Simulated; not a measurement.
# Th: response to strain

Th is deformed so: z strained by -3 % at fixed volume. What stress and forces result, by LAPW, PAW and all-electron datasets made for the crystal?

Method: DFT PBE, scalar-relativistic.

## (1) Starting point

It takes space group Fm-3m (No. 225, cubic). Conventional cell: a = 5.084 Å, b = 5.084 Å, c = 5.084 Å, α = 90.00°, β = 90.00°, γ = 90.00°. Th (site symmetry m-3m) has 12 Th at 3.60 Å as nearest neighbours.

Coordinates:

```
CELL_PARAMETERS angstrom
0.00000 2.54215 2.54215
2.54215 0.00000 2.54215
2.54215 2.54215 0.00000
ATOMIC_POSITIONS crystal
Th 0.00000 0.00000 0.00000
```

## (2) After the deformation

Space group Fm-3m before, I4/mmm after.

## (3) All-electron LAPW

File input.yaml:

```yaml
crystal:
  lattice:
    - [0.0, 2.5811622536, 2.4658855]
    - [2.5811622536, 0.0, 2.4658855]
    - [2.5811622536, 2.5811622536, 0.0]
  atoms:
    - { symbol: Th, position: [0.0, 0.0, 0.0] }
kpoints:
  mp_grid: { grid: [14, 14, 14] }
scf:
  occupations: { method: fermi_dirac, width: 0.05 }
hamiltonian:
  xc: pbe
  pseudopotentials: { kind: all_electron, lapw: { basis_error: 0.001 } }
output:
  forces: true
  stress: true
  eigenvalues: true
```

The program printed, cut to the lines that bear on the results:

```text
LAPW: plane waves up to 5.871 Å⁻¹, error target 1.0e-3 eV per atom; small_component_spin mean_spin; Th in spheres of 1.785 Å, 28 of its electrons in bands, Dirac shells []
[...]
Pseudopotentials: kind: all_electron
Pseudopotential: Th, LAPW, valence charge 28, Koelling and Harmon's equation, gaussian nucleus
Functional definition: PBE
[...]
Crystal: 1 atoms, lattice volume = 32.857 Å³
Basis set: ecut = 131.3416442333134 eV, 113 PW (Γ), exchange–correlation at level 2
Bands: 18, of which v1, the nominal top of the filled ones, is band 14 counted from 1 (13 counted from 0)
Symmetry: 16 space group operations
Space group: I4/mmm (ITA 139), of the structure as read, at distance tolerance 3.2e-5 Å
k-points: 244 of 2744
[...]
SCF iter   1: F=—  HF=-719302.795070 eV  |F-HF|=—  |Δ(HF+E_count)|=         —  Δρ=8.02e-3  dr2=1.82e-2  ethr=6.41e-5  ⟨swp⟩=3.2  Hψ=30609  notcnv=0
[...]
SCF iter   8: F=-719302.796837 eV  HF=-719302.796837 eV  |F-HF|=4.42e-9  |Δ(HF+E_count)|=   1.46e-8  Δρ=6.74e-6  dr2=2.03e-8  ethr=8.45e-10  ⟨swp⟩=2.4  Hψ=14332  notcnv=0
[...]
SCF converged after 8 iterations
Free energy (F): -719302.796837 eV
[...]
E sigma→0 (E₀):  -719302.792283 eV
Entropy (-TS):   -0.009108 eV (-9.108 meV/atom)
Fermi energy:    20.579073 eV
[...]
--- Forces (eV/Å), atoms counted from 1 ---
  atom   1  Th     0.00000000     0.00000000    -0.00000000
[...]
--- Stress (GPa, compression-positive) ---
       -1.958659       0.000000       0.000000
        0.000000      -1.958659       0.000000
        0.000000       0.000000       0.446862
  P = ⅓ Tr σ = -1.1568 GPa (-11.568 kbar)
--- Band table (eV; the first three rows and the last of 244) ---
  k-point 0: bands = ["-162.6961", "-162.6959", "-162.6959", "-63.2959", "-63.2946", "-63.2804", "-63.2804", "-63.2797", "-18.9194", "4.2392", "4.2392", "4.2589", "15.8484", "21.1565", "21.7011", "21.7011", "22.1959", "22.2478"]
[...]
```

It took 14 s on 1 thread, shared host.

Result: pressure -1.16 GPa; no gap.

## (4) PAW on the default files

Changes to input.yaml since step 3:

```diff
@@ -13,3 +13,3 @@
   xc: pbe
-  pseudopotentials: { kind: all_electron, lapw: { basis_error: 0.001 } }
+  pseudopotentials: { kind: paw }
 output:
@@ -18 +18,2 @@
   eigenvalues: true
+  efg: { contact_densities: true }
```

The program printed, cut to the lines that bear on the results:

```text
Th: output.efg is read without spin–orbit coupling, which moves field gradients at and beside such atoms by some per cent and up to a factor of two; PAW files take it under magnetization.noncollinear and magnetization.spin_orbit
[...]
Pseudopotentials: kind: paw
Pseudopotential: Th, paw, valence charge 12, recommended cutoff 420 eV (normal)
[... 1 set-up line as earlier in the session ...]
[...]
Crystal: 1 atoms, lattice volume = 32.857 Å³
Basis set: ecut = 420 eV, 629 PW (Γ), exchange–correlation on 48×48×50 points (8 copies of the dense FFT grid, shifted against one another)
Bands: 10, of which v1, the nominal top of the filled ones, is band 6 counted from 1 (5 counted from 0)
[... 2 set-up lines as earlier in the session ...]
k-points: 244 of 2744
[...]
SCF converged after 6 iterations
Free energy (F): -13233.668908 eV
[...]
E sigma→0 (E₀):  -13233.664347 eV
Entropy (-TS):   -0.009123 eV (-9.123 meV/atom)
Fermi energy:    15.309399 eV
[...]
--- Forces (eV/Å), atoms counted from 1 ---
  atom   1  Th     0.00000000     0.00000000    -0.00000000
[...]
--- Stress (GPa, compression-positive) ---
       -2.022414       0.000000       0.000000
        0.000000      -2.022414       0.000000
        0.000000       0.000000       0.385048
  P = ⅓ Tr σ = -1.2199 GPa (-12.199 kbar)
--- PAW observables at the nuclei: V_zz in 10²¹ V/m², potentials from the cell's mean, atoms counted from 1 ---
  atom   1  Th V_zz =    +2.093813   η = 0.0000   by run symmetry: allowed
            electrostatic potential = -20421.952474 V   contact ρ = 31075043.164716 e/Å³
--- Band table (eV; the first three rows and the last of 244) ---
  k-point 0: bands = ["-24.1966", "-1.0332", "-1.0332", "-1.0135", "10.5806", "15.8818", "16.4356", "16.4356", "16.9308", "16.9700"]
[...]
```

Wall time 4.6 s (1 thread, shared host).

This run gives: pressure -1.22 GPa; no gap; Vzz Th 2.09 (η = 0.00) (10²¹ V/m²).

## (5) All-electron PAW on datasets made for the crystal

Changes to input.yaml since step 4:

```diff
@@ -13,3 +13,3 @@
   xc: pbe
-  pseudopotentials: { kind: paw }
+  pseudopotentials: { kind: all_electron, datasets: crystal }
 output:
```

The program printed, cut to the lines that bear on the results:

```text
[...]
band count auto-derived: 18 (N_el = 12.0; filled up to band 6; 10 by the electrons, moments and atoms)
Th: output.efg is read without spin–orbit coupling, which moves field gradients at and beside such atoms by some per cent and up to a factor of two; PAW files take it under magnetization.noncollinear and magnetization.spin_orbit
[...]
[... 1 set-up line as earlier in the session ...]
Pseudopotential: Th, paw, valence charge 12, recommended cutoff 280 eV (normal), Koelling and Harmon's equation, gaussian nucleus
[... 1 set-up line as earlier in the session ...]
[...]
Crystal: 1 atoms, lattice volume = 32.857 Å³
Basis set: ecut = 280 eV, 339 PW (Γ), exchange–correlation on 40×40×40 points (8 copies of the dense FFT grid, shifted against one another)
Bands: 18, of which v1, the nominal top of the filled ones, is band 6 counted from 1 (5 counted from 0)
[... 1 set-up line as earlier in the session ...]
[...]
Fermi energy:    20.579022 eV
[...]
  The terms above E_closure are by the made datasets' own strengths, without shells solved beside the bands.
--- Forces (eV/Å), atoms counted from 1 ---
  atom   1  Th     0.00000000     0.00000000    -0.00000000
[...]
--- Stress (GPa, compression-positive) ---
       -1.960611       0.000000       0.000000
        0.000000      -1.960611       0.000000
        0.000000       0.000000       0.444683
  P = ⅓ Tr σ = -1.1588 GPa (-11.588 kbar)
--- PAW observables at the nuclei: V_zz in 10²¹ V/m², potentials from the cell's mean, atoms counted from 1 ---
  atom   1  Th V_zz =    +2.063102   η = 0.0000   by run symmetry: allowed
            electrostatic potential = -20422.153237 V   contact ρ = 31047504.612329 e/Å³
--- Band table (eV; the first three rows and the last of 244) ---
  k-point 0: bands = ["-18.9192", "4.2393", "4.2393", "4.2590", "15.8485", "21.1560", "21.7010", "21.7010", "22.1959", "22.2478", "22.2478", "22.5245", "24.0189", "24.0189", "24.0917", "24.6632"]
[...]
```

Run time: 17 s. Hardware: 1 thread, shared host.

This run gives: pressure -1.16 GPa; no gap; Vzz Th 2.06 (η = 0.00) (10²¹ V/m²).

## (6) Stress and forces compared

Stress (GPa, compression positive):

| method | xx | yy | zz | yz | xz | xy |
| --- | --- | --- | --- | --- | --- | --- |
| LAPW | -1.96 | -1.96 | 0.45 | 0.00 | 0.00 | 0.00 |
| PAW | -2.02 | -2.02 | 0.39 | 0.00 | 0.00 | 0.00 |
| crystal datasets | -1.96 | -1.96 | 0.44 | 0.00 | 0.00 | 0.00 |

```
          method  pressure (GPa)  Vzz Th (10²¹ V/m²)  SCF cycles, all passes   time
            LAPW           -1.16                   –                       8   14 s
             PAW           -1.22                2.09                       6  4.6 s
crystal datasets           -1.16                2.06                       8   17 s
```

## (7) Results

| quantity | value |
| --- | --- |
| pressure | LAPW -1.16, PAW -1.22, crystal datasets -1.16 GPa |
| largest shear or deviatoric stress (LAPW) | 1.60 GPa |

**Reading.** The largest part of the stress beyond the pressure is 1.60 GPa in size, in the zz component. No run of the undeformed cell stands beside it, so the pressure holds what the given cell had before the change. PAW: stress within 0.06 GPa of LAPW. Crystal datasets: stress within 0.01 GPa of LAPW. Spin-orbit coupling is left out, though the cell holds Th; in elements this heavy it can shift bands and gaps by tenths of an eV.
